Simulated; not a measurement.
# Li5NbO5: a test of stability by relaxation, part 4 of 4

The task, for Li5NbO5: disturb the structure and relax it again.

DFT r2SCAN, scalar-relativistic, plane waves, PAW.

## 9. Results

What follows sums up all 4 parts. Changes of volume or cell count from the first structure of part 1.

| quantity | value |
| --- | --- |
| cost of the disturbance (test of stability by relaxation, step 3) | 170.4 meV/atom |
| end of the relaxation, from the reference (test of stability by relaxation, step 3) | +0.0 meV/atom |
| final space group (test of stability by relaxation, step 3) | C2/m (tolerance 0.05 Å; reference C2/m) |
| volume change (test of stability by relaxation, step 3) | +0.02 % |
| cost of the disturbance (test of stability by relaxation, step 6) | 107.9 meV/atom |
| end of the relaxation, from the reference (test of stability by relaxation, step 6) | -0.0 meV/atom |
| final space group (test of stability by relaxation, step 6) | C2/m (tolerance 0.05 Å; reference C2/m) |
| volume change (test of stability by relaxation, step 6) | +0.02 % |

**Reading.** Test of stability by relaxation, step 3: the relaxation returns to the undisturbed structure, within 1.5 meV/atom: a sign of a true local minimum against this disturbance. Test of stability by relaxation, step 6: it comes back to the reference (within 1.5 meV/atom), so the structure resists this disturbance.

Wall-clock times with 11 atoms in the input, where recorded: r2SCAN single point (3 runs), 7.8 to 17 s each; r2SCAN cell relaxation (3 runs), 1.9 to 2.8 min each. They ran on 2 threads of Intel Xeon 6975P-C (Granite Rapids) or Intel Xeon Platinum 8175M (Skylake/Cascade Lake). The times give a sense of scale, and aren't a controlled comparison. The hosts were shared, so the times are rough. The program was a development build.
